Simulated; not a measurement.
O:

```
CELL_PARAMETERS angstrom
4.37743 -3.11011 0.00000
4.37743 3.11011 0.00000
-1.90831 0.00000 3.95335
ATOMIC_POSITIONS crystal
O 0.85178 0.85178 0.13264
O 0.14822 0.14822 0.86736
O 0.79225 0.79225 0.82168
O 0.20775 0.20775 0.17832
O 0.78609 0.27346 0.15539
O 0.72654 0.21391 0.84461
O 0.21391 0.72654 0.84461
O 0.27346 0.78609 0.15539
```

* Program: an electronic-structure code
* Task: relaxation of cell and atoms
* Functional: PBEsol
* Potentials or basis: built-in PAW
* Cutoff: 420 eV (not typed: the program's choice for these potentials)
* k mesh: 6 × 6 × 7
* Occupations: fermi-dirac, width 0.05 eV
* Spin: no spin polarisation

At the start: volume 13.46 Å³/atom.

Task: Where does the relaxation end?

Result: It ends after 29 steps and the volume is 16.11 Å³/atom (+19.7 %); space group C2/m (No. 12, to 0.05 Å).

The path:
| step | energy change (eV) | largest force (eV/Å) | volume (Å³) |
| --- | --- | --- | --- |
| 1 | 0.0000 | 1.6119 | 107.64 |
| 2 | -0.0847 | 0.5063 | 110.99 |
| 3 | -0.0940 | 0.1772 | 111.01 |
| 4 | -0.0999 | 0.0529 | 110.22 |
| 5 | -0.0989 | 0.0635 | 110.41 |
| 6 | -0.0985 | 0.0009 | 110.50 |
| 7 | -0.1163 | 0.0045 | 110.50 |
| 8 | -0.1035 | 0.0074 | 112.78 |
| 9 | -0.0992 | 0.0357 | 113.49 |
| 10 | -0.0974 | 0.0019 | 113.81 |
| 11 | -0.1208 | 0.0037 | 113.81 |
| 12 | -0.1095 | 0.0024 | 115.93 |
| 13 | -0.0860 | 0.0752 | 118.99 |
| 14 | -0.0872 | 0.0347 | 118.98 |
| 15 | -0.0885 | 0.0042 | 118.85 |
| 16 | -0.1250 | 0.0070 | 118.85 |
| 17 | -0.1122 | 0.0082 | 121.09 |
| 18 | -0.0978 | 0.0133 | 123.19 |
| 19 | -0.0975 | 0.0041 | 123.21 |
| 20 | -0.1272 | 0.0044 | 123.21 |
| 21 | -0.1184 | 0.0024 | 124.75 |
| 22 | -0.1097 | 0.0031 | 126.13 |
| 23 | -0.1092 | 0.0026 | 126.23 |
| 24 | -0.1279 | 0.0034 | 126.23 |
| 25 | -0.1182 | 0.0117 | 127.96 |
| 26 | -0.1144 | 0.0214 | 128.58 |
| 27 | -0.1120 | 0.0227 | 128.96 |
| 28 | -0.1127 | 0.0077 | 128.86 |
| 29 | -0.1284 | 0.0072 | 128.86 |

Final structure:
```
O
1.0
     4.59839   -3.24411   -0.01984
     4.59839    3.24411   -0.01984
    -2.02256    0.00000    4.32774
O
8
Direct
  0.85340 0.85340 0.09764
  0.14660 0.14660 0.90236
  0.80750 0.80750 0.82009
  0.19250 0.19250 0.17991
  0.79427 0.25184 0.13875
  0.74816 0.20573 0.86125
  0.20573 0.74816 0.86125
  0.25184 0.79427 0.13875
```

Caveat: the volume moved by over 15 %; spin is off for a triplet molecule; the plane-wave basis is chosen anew once the cell has moved, so the energies of steps on either side of that aren't comparable; the pressure holds a Pulay correction of +0.9 GPa for the finite cutoff; the PAW data sets come from PBE, with cores solved anew for the run's functional, which leaves a small shift of forces and pressure.

The PBEsol cell relaxation behind this (8 atoms in its input) took 1.7 min on 4 threads of AMD EPYC 7R43 (Zen 3), with a peak memory of 0.62 GiB. Launch command: `dft run input.yaml --threads 4 --pin off --max-ram 11264MiB --backend cpu --events-out ev --progress --plain --runs-dir out`. The host was shared with other jobs. The program was a development build.
